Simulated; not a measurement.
# C2H6BClO2: single points with varied inputs

Aim: run C2H6BClO2 under a spread of inputs, and see what each costs and gives.

The runs use an electronic-structure code, Gaussian basis; the settings change from run to run.

### 1 The relaxed structure

An earlier PBE0-D4 in a triple-zeta def2 set relaxation fixed the geometry.

SMILES `COB(Cl)OC`, 12 atoms, charge 0, spin multiplicity 1.

Atoms are counted from 1 here; the program's logs count them from 0.

Bond lengths: C1–O2 1.414 Å, C1–H7 1.092 Å, C1–H8 1.090 Å, C1–H9 1.092 Å, O2–B3 1.350 Å, B3–Cl4 1.773 Å, B3–O5 1.346 Å, O5–C6 1.417 Å, C6–H10 1.089 Å, C6–H11 1.092 Å, C6–H12 1.093 Å. Angles: O2–C1–H7 111.0°, O2–C1–H8 107.3°, O2–C1–H9 111.0°, H7–C1–H8 109.4°, H7–C1–H9 108.8°, H8–C1–H9 109.4°, C1–O2–B3 123.5°, O2–B3–Cl4 121.7°, O2–B3–O5 121.0°, Cl4–B3–O5 117.2°, B3–O5–C6 120.1°, O5–C6–H10 107.3°, O5–C6–H11 111.0°, O5–C6–H12 111.0°, H10–C6–H11 109.4°, H10–C6–H12 109.4°, H11–C6–H12 108.7°.

### 2 wB97M-V/def2-mTZVPP

This run has atoms shaken by 0.03 Å.

in.yaml

```yaml
crystal:
  periodic: [false, false, false]
  atoms:
    - {symbol: C, position_ang: [-0.194190, 1.829695, 0.855279]}
    - {symbol: O, position_ang: [-0.125686, 0.456211, 0.404347]}
    - {symbol: B, position_ang: [0.429007, 0.141767, -0.752092]}
    - {symbol: Cl, position_ang: [1.153864, 1.333564, -1.861359]}
    - {symbol: O, position_ang: [0.470925, -1.084916, -1.161552]}
    - {symbol: C, position_ang: [-0.062534, -2.128073, -0.278648]}
    - {symbol: H, position_ang: [0.755629, 2.319642, 0.997909]}
    - {symbol: H, position_ang: [-0.712129, 1.808574, 1.831346]}
    - {symbol: H, position_ang: [-0.792578, 2.468292, 0.188505]}
    - {symbol: H, position_ang: [0.138359, -3.103021, -0.777922]}
    - {symbol: H, position_ang: [0.415791, -2.140071, 0.659834]}
    - {symbol: H, position_ang: [-1.123142, -1.978993, -0.150265]}
basis:
  gaussian: {orbitals: def2-mTZVPP}
hamiltonian: {xc: {name: wB97M-V}}
output: {forces: true}
```

Run with:

```sh
$ dft run in.yaml --threads 4 --pin off --events-out ev --progress --plain --max-ram 10444MiB
```

The log of the run:

```text
Functional definition: wB97M-V
  name "wB97M-V"
  cite "Mardirossian & Head-Gordon, J. Chem. Phys. 144, 214110 (2016) doi:10.1063/1.4952647"
  cite "Becke, J. Chem. Phys. 107, 8554 (1997) doi:10.1063/1.475007"
  cite "Vydrov & Van Voorhis, J. Chem. Phys. 133, 244103 (2010) doi:10.1063/1.3521275"
  # Of w^i u^j: cxij and so on, Table III.
  parameter omega = 0.3/bohr
  parameter cx = 0.15
  parameter cx01 = 1.007
  parameter cx10 = 0.259
  parameter css00 = 0.443
  parameter css04 = -1.437
  parameter css10 = -4.535
  parameter css20 = -3.390
  parameter css43 = 4.278
  parameter cos00 = 1.000
  parameter cos10 = 1.358
  parameter cos20 = 2.924
  parameter cos21 = -8.812
  parameter cos60 = -1.390
  parameter cos61 = 9.142
  parameter b = 6.0
  parameter c = 0.01
  gx(w, u) = 1 - cx + cx01*u + cx10*w
  gss(w, u) = css00 + css04*u^4 + css10*w + css20*w^2 + css43*w^4*u^3
  gos(w, u) = cos00 + cos10*w + (cos20 + cos21*u)*w^2 + (cos60 + cos61*u)*w^6
  exchange = spin_sum(e_x_unif_sr(omega)*gx(b97_w, b97_u_x)) + cx*exact_x_sr(omega) + exact_x_lr(omega)
  correlation = spin_sum(e_c_pw_mod_same_spin*gss(b97_w, b97_u_same))
      + integral(e_c_pw_mod_opposite_spin*gos(b97_w_opposite, b97_u_opposite)) + vv10(b, c)
1454 factors; their error is unknown
361 factors; integrals over basis functions are off by at most 7.4e-6 eV
mean field evaluation 1: about -19462.6234 eV, gradient 5.4e1 eV
mean field evaluation 2: about -19462.9195 eV, gradient 5.6e1 eV
mean field evaluation 4: about -19467.6434 eV, gradient 1.7e0 eV
mean field evaluation 8: about -19467.6573 eV, gradient 8.1e-2 eV
mean field evaluation 16: about -19467.6836 eV, gradient 1.0e-4 eV
mean field -19467.68361190 eV, -715.4241770674 hartree, gradient 2.5e-5 eV, S^2 0.000000; 0 other end points of the search recorded, 0 dependent functions left out
the calculation of the forces begins
reference -19467.68365816 eV, -715.4241787674 hartree; 28, 28 occupied and 134, 134 virtual orbitals, 1454 factors
Total energy: -19467.68365816 eV, -715.4241787674 hartree
Atom 0 at    -0.194190     1.829695     0.855279 Å, force    -1.271237    -0.091622     0.626293 eV/Å
Atom 1 at    -0.125686     0.456211     0.404347 Å, force    -0.460738     1.769255     1.628702 eV/Å
Atom 2 at     0.429007     0.141767    -0.752092 Å, force     0.539556     1.712223    -0.672663 eV/Å
Atom 3 at     1.153864     1.333564    -1.861359 Å, force     0.084447     0.422458    -0.075833 eV/Å
Atom 4 at     0.470925    -1.084916    -1.161552 Å, force    -0.159950    -3.644564    -0.108756 eV/Å
Atom 5 at    -0.062534    -2.128073    -0.278648 Å, force     0.134031    -0.418515    -2.177039 eV/Å
Atom 6 at     0.755629     2.319642     0.997909 Å, force     0.605863    -0.272205    -0.133152 eV/Å
Atom 7 at    -0.712129     1.808574     1.831346 Å, force     0.264578    -0.082873    -0.446828 eV/Å
Atom 8 at    -0.792578     2.468292     0.188505 Å, force     0.157045    -0.446123    -0.048944 eV/Å
Atom 9 at     0.138359    -3.103021    -0.777922 Å, force    -0.234965     0.784974     0.232928 eV/Å
Atom 10 at     0.415791    -2.140071     0.659834 Å, force     0.683847     0.268500     1.146899 eV/Å
Atom 11 at    -1.123142    -1.978993    -0.150265 Å, force    -0.342477    -0.001508     0.028392 eV/Å
Dipole moment:    -0.255184    -0.079509     0.509571 e Å
```

Wall time 8.5 s (4 threads of Arm Neoverse V2, shared host); peak memory 0.58 GiB.

Largest force 3.650 eV/Å, dipole 2.76 D.

### 3 wB97M-V/STO-3G

Options: multiplicity 3, high accuracy.

in.yaml

```yaml
crystal:
  periodic: [false, false, false]
  atoms:
    - {symbol: C, position_ang: [-0.240956, 1.847649, 0.881516]}
    - {symbol: O, position_ang: [-0.153698, 0.511677, 0.426220]}
    - {symbol: B, position_ang: [0.410556, 0.159312, -0.748635]}
    - {symbol: Cl, position_ang: [1.107120, 1.363998, -1.847679]}
    - {symbol: O, position_ang: [0.466084, -1.129537, -1.132491]}
    - {symbol: C, position_ang: [-0.072887, -2.142308, -0.300827]}
    - {symbol: H, position_ang: [0.751237, 2.291937, 0.985780]}
    - {symbol: H, position_ang: [-0.731523, 1.826331, 1.854142]}
    - {symbol: H, position_ang: [-0.828659, 2.458390, 0.192743]}
    - {symbol: H, position_ang: [0.092124, -3.094608, -0.803084]}
    - {symbol: H, position_ang: [0.421737, -2.154424, 0.673191]}
    - {symbol: H, position_ang: [-1.144236, -1.993616, -0.146873]}
basis:
  gaussian: {orbitals: STO-3G}
magnetization: {spin_polarized: true, initial_magnetization: 2}
hamiltonian: {xc: {name: wB97M-V}}
accuracy: high
output: {forces: true}
```

The command is unchanged.

The log of the run:

```text
Functional definition: wB97M-V
  name "wB97M-V"
  cite "Mardirossian & Head-Gordon, J. Chem. Phys. 144, 214110 (2016) doi:10.1063/1.4952647"
  cite "Becke, J. Chem. Phys. 107, 8554 (1997) doi:10.1063/1.475007"
  cite "Vydrov & Van Voorhis, J. Chem. Phys. 133, 244103 (2010) doi:10.1063/1.3521275"
  # Of w^i u^j: cxij and so on, Table III.
  parameter omega = 0.3/bohr
  parameter cx = 0.15
  parameter cx01 = 1.007
  parameter cx10 = 0.259
  parameter css00 = 0.443
  parameter css04 = -1.437
  parameter css10 = -4.535
  parameter css20 = -3.390
  parameter css43 = 4.278
  parameter cos00 = 1.000
  parameter cos10 = 1.358
  parameter cos20 = 2.924
  parameter cos21 = -8.812
  parameter cos60 = -1.390
  parameter cos61 = 9.142
  parameter b = 6.0
  parameter c = 0.01
  gx(w, u) = 1 - cx + cx01*u + cx10*w
  gss(w, u) = css00 + css04*u^4 + css10*w + css20*w^2 + css43*w^4*u^3
  gos(w, u) = cos00 + cos10*w + (cos20 + cos21*u)*w^2 + (cos60 + cos61*u)*w^6
  exchange = spin_sum(e_x_unif_sr(omega)*gx(b97_w, b97_u_x)) + cx*exact_x_sr(omega) + exact_x_lr(omega)
  correlation = spin_sum(e_c_pw_mod_same_spin*gss(b97_w, b97_u_same))
      + integral(e_c_pw_mod_opposite_spin*gos(b97_w_opposite, b97_u_opposite)) + vv10(b, c)
846 factors; integrals over basis functions are off by at most 4.7e-9 eV
279 factors; integrals over basis functions are off by at most 1.4e-9 eV
mean field evaluation 1: about -19232.8371 eV, gradient 1.5e1 eV
mean field evaluation 2: about -19234.5170 eV, gradient 7.2e0 eV
mean field evaluation 4: about -19234.8174 eV, gradient 1.2e0 eV
mean field evaluation 8: about -19234.7838 eV, gradient 2.0e-2 eV
mean field evaluation 16: about -19234.7838 eV, gradient 1.2e-4 eV
mean field evaluation 32: about -19234.7838 eV, gradient 6.0e-8 eV
mean field -19234.78377375 eV, -706.8652658804 hartree, gradient 6.0e-8 eV, S^2 2.002679; 2 other end points of the search recorded, 0 dependent functions left out
the calculation of the forces begins
reference -19234.78377705 eV, -706.8652660020 hartree; 29, 27 occupied and 11, 13 virtual orbitals, 846 factors
Total energy: -19234.78377705 eV, -706.8652660020 hartree
Atom 0 at    -0.240956     1.847649     0.881516 Å, force    -0.113712     0.201718     0.282079 eV/Å
Atom 1 at    -0.153698     0.511677     0.426220 Å, force    -2.711381    -0.299127     5.225789 eV/Å
Atom 2 at     0.410556     0.159312    -0.748635 Å, force     1.942980     4.514774    -2.828190 eV/Å
Atom 3 at     1.107120     1.363998    -1.847679 Å, force     0.731845     1.220676    -1.165093 eV/Å
Atom 4 at     0.466084    -1.129537    -1.132491 Å, force     0.550077    -5.250268    -2.196602 eV/Å
Atom 5 at    -0.072887    -2.142308    -0.300827 Å, force    -0.154793    -0.718481     0.170002 eV/Å
Atom 6 at     0.751237     2.291937     0.985780 Å, force     0.680724     0.296444    -0.106207 eV/Å
Atom 7 at    -0.731523     1.826331     1.854142 Å, force    -0.299831     0.096396     0.611584 eV/Å
Atom 8 at    -0.828659     2.458390     0.192743 Å, force    -0.265047     0.396599    -0.579719 eV/Å
Atom 9 at     0.092124    -3.094608    -0.803084 Å, force     0.028500    -0.648447    -0.185768 eV/Å
Atom 10 at     0.421737    -2.154424     0.673191 Å, force     0.279204     0.044927     0.634745 eV/Å
Atom 11 at    -1.144236    -1.993616    -0.146873 Å, force    -0.668566     0.144790     0.137379 eV/Å
Dipole moment:    -0.498405    -0.481878     0.865972 e Å
```

Run time: 36 s. Hardware: 4 threads of Arm Neoverse V2, shared host; peak memory 0.97 GiB.

Largest force 5.895 eV/Å, dipole 5.33 D, ⟨S²⟩ 2.003.

### 4 MP2/def2-mTZVP

Options: charge -1, multiplicity 2, correlated electrons set to all.

Edit in.yaml of step 3 so:

```diff
@@ -16,6 +16,7 @@
 basis:
-  gaussian: {orbitals: STO-3G}
-magnetization: {spin_polarized: true, initial_magnetization: 2}
-hamiltonian: {xc: {name: wB97M-V}}
-accuracy: high
+  gaussian: {orbitals: def2-mTZVP}
+total_charge: -1
+magnetization: {spin_polarized: true, initial_magnetization: 1}
+hamiltonian: {xc: {name: HF}}
+correlation: {method: mp2, electrons: all}
 output: {forces: true}
```

Same command.

The log of the run:

```text
Functional definition: HF
  name "HF"
  cite "Fock, Z. Phys. 61, 126 (1930) doi:10.1007/BF01340294"
  parent pbe
  exchange = exact_x
  correlation = 0
1350 factors; integrals over basis functions are off by at most 1.0e-3 eV
mean field evaluation 1: about -19405.0790 eV, gradient 2.2e1 eV
mean field evaluation 2: about -19405.2081 eV, gradient 2.3e1 eV
mean field evaluation 4: about -19408.4014 eV, gradient 3.3e0 eV
mean field evaluation 8: about -19408.5199 eV, gradient 5.0e-1 eV
mean field evaluation 16: about -19408.5441 eV, gradient 6.3e-4 eV
mean field evaluation 32: about -19408.4275 eV, gradient 9.7e-1 eV
mean field evaluation 64: about -19408.5349 eV, gradient 2.2e-1 eV
mean field -19408.54410501 eV, -713.2508402753 hartree, gradient 8.2e-6 eV, S^2 0.751935; 7 other end points of the search recorded, 0 dependent functions left out
reference -19408.54410501 eV, -713.2508402753 hartree; 29, 28 occupied and 116, 117 virtual orbitals, 1350 factors
second order -27.73317606 eV of doubles, -0.00000000 eV of singles
the calculation of the forces begins
Total energy: -19436.27728107 eV, -714.2700156974 hartree
Atom 0 at    -0.240956     1.847649     0.881516 Å, force    -0.026124     0.553996     0.175562 eV/Å
Atom 1 at    -0.153698     0.511677     0.426220 Å, force    -0.204524    -0.334074     0.164521 eV/Å
Atom 2 at     0.410556     0.159312    -0.748635 Å, force    -0.170167    -0.159565     0.632782 eV/Å
Atom 3 at     1.107120     1.363998    -1.847679 Å, force     0.305956     0.434921    -0.594324 eV/Å
Atom 4 at     0.466084    -1.129537    -1.132491 Å, force     0.226113    -0.199813    -0.605661 eV/Å
Atom 5 at    -0.072887    -2.142308    -0.300827 Å, force    -0.176027    -0.264146     0.300783 eV/Å
Atom 6 at     0.751237     2.291937     0.985780 Å, force     0.150685    -0.084701     0.036229 eV/Å
Atom 7 at    -0.731523     1.826331     1.854142 Å, force    -0.028214    -0.072351     0.045476 eV/Å
Atom 8 at    -0.828659     2.458390     0.192743 Å, force    -0.122207    -0.048727    -0.112130 eV/Å
Atom 9 at     0.092124    -3.094608    -0.803084 Å, force     0.047141    -0.031376    -0.098571 eV/Å
Atom 10 at     0.421737    -2.154424     0.673191 Å, force     0.081454     0.094139     0.067876 eV/Å
Atom 11 at    -1.144236    -1.993616    -0.146873 Å, force    -0.084086     0.111696    -0.012543 eV/Å
Dipole moment:    -0.087634     0.133508     0.061721 e Å
```

Wall time 14 s (4 threads of Arm Neoverse V2, shared host); peak memory 0.8 GiB.

Largest force 0.797 eV/Å, ⟨S²⟩ 0.752.

### 5 SPW92/x2c-TZVPPall

Edit in.yaml of step 4 so:

```diff
@@ -16,7 +16,3 @@
 basis:
-  gaussian: {orbitals: def2-mTZVP}
-total_charge: -1
-magnetization: {spin_polarized: true, initial_magnetization: 1}
-hamiltonian: {xc: {name: HF}}
-correlation: {method: mp2, electrons: all}
-output: {forces: true}
+  gaussian: {orbitals: x2c-TZVPPall}
+hamiltonian: {xc: {name: SPW92}}
```

The command is unchanged.

The log of the run:

```text
Functional definition: SPW92
  name "SPW92"
  cite "Dirac, Proc. Camb. Phil. Soc. 26, 376 (1930) doi:10.1017/S0305004100016108"
  cite "Slater, Phys. Rev. 81, 385 (1951) doi:10.1103/PhysRev.81.385"
  cite "Perdew & Wang, Phys. Rev. B 45, 13244 (1992) doi:10.1103/PhysRevB.45.13244"
  exchange = slater_x
  correlation = pw_c
1483 factors; their error is unknown
mean field evaluation 1: about -19401.9567 eV, gradient 8.3e1 eV
mean field evaluation 2: about -19366.6707 eV, gradient 1.5e2 eV
mean field evaluation 4: about -19415.7850 eV, gradient 1.1e1 eV
mean field evaluation 8: about -19415.9944 eV, gradient 1.9e-1 eV
mean field evaluation 16: about -19415.9696 eV, gradient 5.0e-4 eV
mean field -19415.96957938 eV, -713.5237214255 hartree, gradient 4.5e-5 eV, S^2 0.000000; 0 other end points of the search recorded, 0 dependent functions left out
reference -19415.96962261 eV, -713.5237230141 hartree; 28, 28 occupied and 253, 253 virtual orbitals, 1483 factors
Total energy: -19415.96962261 eV, -713.5237230141 hartree
Relativity: scalar
```

It took 1.8 s on 4 threads of Arm Neoverse V2, shared host; peak memory 0.37 GiB.

### 6 wPBEh/ANO-RCC-VTZP

Set apart from the defaults: finite nuclei, relativity set to none.

Edit in.yaml of step 5 so:

```diff
@@ -16,3 +16,4 @@
 basis:
-  gaussian: {orbitals: x2c-TZVPPall}
-hamiltonian: {xc: {name: SPW92}}
+  gaussian: {orbitals: ANO-RCC-VTZP, nuclear_model: gaussian}
+hamiltonian: {xc: {name: wPBEh}, pseudopotentials: {relativity: none}}
+output: {forces: true}
```

Launched as before.

The log of the run:

```text
Functional definition: wPBEh
  name "wPBEh"
  cite "Heyd, Scuseria & Ernzerhof, J. Chem. Phys. 118, 8207 (2003) doi:10.1063/1.1564060"
  cite "Krukau, Vydrov, Izmaylov & Scuseria, J. Chem. Phys. 125, 224106 (2006) doi:10.1063/1.2404663"
  cite "Heyd & Scuseria, J. Chem. Phys. 120, 7274 (2004) doi:10.1063/1.1668634"
  cite "Ernzerhof & Perdew, J. Chem. Phys. 109, 3313 (1998) doi:10.1063/1.476928"
  cite "Perdew, Burke & Ernzerhof, Phys. Rev. Lett. 77, 3865 (1996) doi:10.1103/PhysRevLett.77.3865"
  parent pbe
  parameter a = 0.25
  parameter omega = 0.11/bohr
  exchange = wpbe_x - a*pbe_x_sr(omega) + a*exact_x_sr(omega)
  correlation = pbe_c
1862 factors; their error is unknown
137 factors; integrals over basis functions are off by at most 9.1e-7 eV
mean field evaluation 1: about -19441.9063 eV, gradient 6.6e1 eV
mean field evaluation 2: about -19432.9059 eV, gradient 9.5e1 eV
mean field evaluation 4: about -19450.3471 eV, gradient 3.8e0 eV
mean field evaluation 8: about -19450.3829 eV, gradient 1.1e-1 eV
mean field evaluation 16: about -19450.4237 eV, gradient 1.6e-4 eV
mean field -19450.42368822 eV, -714.7898865714 hartree, gradient 2.9e-5 eV, S^2 0.000000; 0 other end points of the search recorded, 0 dependent functions left out
the calculation of the forces begins
reference -19450.42376109 eV, -714.7898892493 hartree; 28, 28 occupied and 240, 240 virtual orbitals, 1862 factors
WARN: the results are in doubt because the basis set is contracted for relativity, which is off
Total energy: -19450.42376109 eV, -714.7898892493 hartree
Atom 0 at    -0.240956     1.847649     0.881516 Å, force    -0.014412     0.068246     0.042089 eV/Å
Atom 1 at    -0.153698     0.511677     0.426220 Å, force     0.017845    -0.012736    -0.037236 eV/Å
Atom 2 at     0.410556     0.159312    -0.748635 Å, force    -0.007468    -0.029159     0.008053 eV/Å
Atom 3 at     1.107120     1.363998    -1.847679 Å, force     0.004777     0.007611    -0.007727 eV/Å
Atom 4 at     0.466084    -1.129537    -1.132491 Å, force     0.007353     0.038840    -0.006076 eV/Å
Atom 5 at    -0.072887    -2.142308    -0.300827 Å, force    -0.022685    -0.068703     0.029583 eV/Å
Atom 6 at     0.751237     2.291937     0.985780 Å, force    -0.035730    -0.015046    -0.000052 eV/Å
Atom 7 at    -0.731523     1.826331     1.854142 Å, force     0.019489     0.008139    -0.037872 eV/Å
Atom 8 at    -0.828659     2.458390     0.192743 Å, force     0.018760    -0.020726     0.027410 eV/Å
Atom 9 at     0.092124    -3.094608    -0.803084 Å, force    -0.008725     0.034111     0.023082 eV/Å
Atom 10 at     0.421737    -2.154424     0.673191 Å, force    -0.016786    -0.002593    -0.034963 eV/Å
Atom 11 at    -1.144236    -1.993616    -0.146873 Å, force     0.037583    -0.007983    -0.006291 eV/Å
Dipole moment:    -0.226436    -0.034911     0.433114 e Å
In doubt: the basis set is contracted for relativity, which is off
```

It took 14 s on 4 threads of Arm Neoverse V2, shared host; peak memory 1.3 GiB.

Largest force 0.081 eV/Å, dipole 2.35 D. The log holds a warning on this run.

### 7 HF/6-31G

This run has charge +1, multiplicity 2, coordinates scaled by 1.12, high accuracy.

in.yaml

```yaml
crystal:
  periodic: [false, false, false]
  atoms:
    - {symbol: C, position_ang: [-0.269870, 2.069367, 0.987298]}
    - {symbol: O, position_ang: [-0.172142, 0.573078, 0.477366]}
    - {symbol: B, position_ang: [0.459822, 0.178430, -0.838471]}
    - {symbol: Cl, position_ang: [1.239974, 1.527678, -2.069401]}
    - {symbol: O, position_ang: [0.522015, -1.265082, -1.268390]}
    - {symbol: C, position_ang: [-0.081633, -2.399384, -0.336927]}
    - {symbol: H, position_ang: [0.841385, 2.566970, 1.104073]}
    - {symbol: H, position_ang: [-0.819305, 2.045490, 2.076639]}
    - {symbol: H, position_ang: [-0.928098, 2.753397, 0.215873]}
    - {symbol: H, position_ang: [0.103179, -3.465961, -0.899454]}
    - {symbol: H, position_ang: [0.472346, -2.412955, 0.753974]}
    - {symbol: H, position_ang: [-1.281544, -2.232850, -0.164497]}
basis:
  gaussian: {orbitals: 6-31G}
total_charge: 1
magnetization: {spin_polarized: true, initial_magnetization: 1}
hamiltonian: {xc: {name: HF}}
accuracy: high
output: {forces: true}
```

Same command.

The log of the run:

```text
Functional definition: HF
  name "HF"
  cite "Fock, Z. Phys. 61, 126 (1930) doi:10.1007/BF01340294"
  parent pbe
  exchange = exact_x
  correlation = 0
1775 factors; integrals over basis functions are off by at most 1.2e-8 eV
mean field evaluation 1: about -19383.9149 eV, gradient 3.3e1 eV
mean field evaluation 2: about -19383.9157 eV, gradient 3.3e1 eV
mean field evaluation 4: about -19390.2281 eV, gradient 5.0e0 eV
mean field evaluation 8: about -19391.6125 eV, gradient 1.2e0 eV
mean field evaluation 16: about -19391.6496 eV, gradient 2.1e-5 eV
mean field evaluation 32: about -19390.9069 eV, gradient 7.2e-1 eV
mean field evaluation 64: about -19390.4010 eV, gradient 2.9e0 eV
mean field evaluation 96: about -19385.1366 eV, gradient 7.3e0 eV
mean field evaluation 128: about -19383.7808 eV, gradient 7.0e0 eV
mean field evaluation 160: about -19391.6434 eV, gradient 4.0e-1 eV
mean field -19391.64960853 eV, -712.6299789814 hartree, gradient 2.5e-8 eV, S^2 0.767262; 2 other end points of the search recorded, 0 dependent functions left out
the calculation of the forces begins
reference -19391.64960853 eV, -712.6299789814 hartree; 28, 27 occupied and 42, 43 virtual orbitals, 1775 factors
Total energy: -19391.64960853 eV, -712.6299789814 hartree
Atom 0 at    -0.269870     2.069367     0.987298 Å, force    -0.205949     2.314072     0.894366 eV/Å
Atom 1 at    -0.172142     0.573078     0.477366 Å, force     2.569868    -0.165801    -5.042283 eV/Å
Atom 2 at     0.459822     0.178430    -0.838471 Å, force    -1.079327     5.402046     3.260003 eV/Å
Atom 3 at     1.239974     1.527678    -2.069401 Å, force    -1.369636    -2.718548     2.085364 eV/Å
Atom 4 at     0.522015    -1.265082    -1.268390 Å, force    -1.037976    -0.800491     1.839792 eV/Å
Atom 5 at    -0.081633    -2.399384    -0.336927 Å, force    -1.332418    -3.738419     1.824143 eV/Å
Atom 6 at     0.841385     2.566970     1.104073 Å, force    -3.293872    -1.930345    -0.489457 eV/Å
Atom 7 at    -0.819305     2.045490     2.076639 Å, force     1.724042    -0.426186    -3.523561 eV/Å
Atom 8 at    -0.928098     2.753397     0.215873 Å, force     1.989612    -2.488193     2.161680 eV/Å
Atom 9 at     0.103179    -3.465961    -0.899454 Å, force    -0.326343     3.678516     1.340226 eV/Å
Atom 10 at     0.472346    -2.412955     0.753974 Å, force    -1.332641     0.695167    -3.490991 eV/Å
Atom 11 at    -1.281544    -2.232850    -0.164497 Å, force     3.694640     0.178181    -0.859284 eV/Å
Dipole moment:    -0.464122    -1.143026     0.657462 e Å
```

Run time: 3.8 s. Hardware: 4 threads of Arm Neoverse V2, shared host; peak memory 0.27 GiB.

Largest force 6.401 eV/Å, ⟨S²⟩ 0.767.

[end of part 1 of 2]
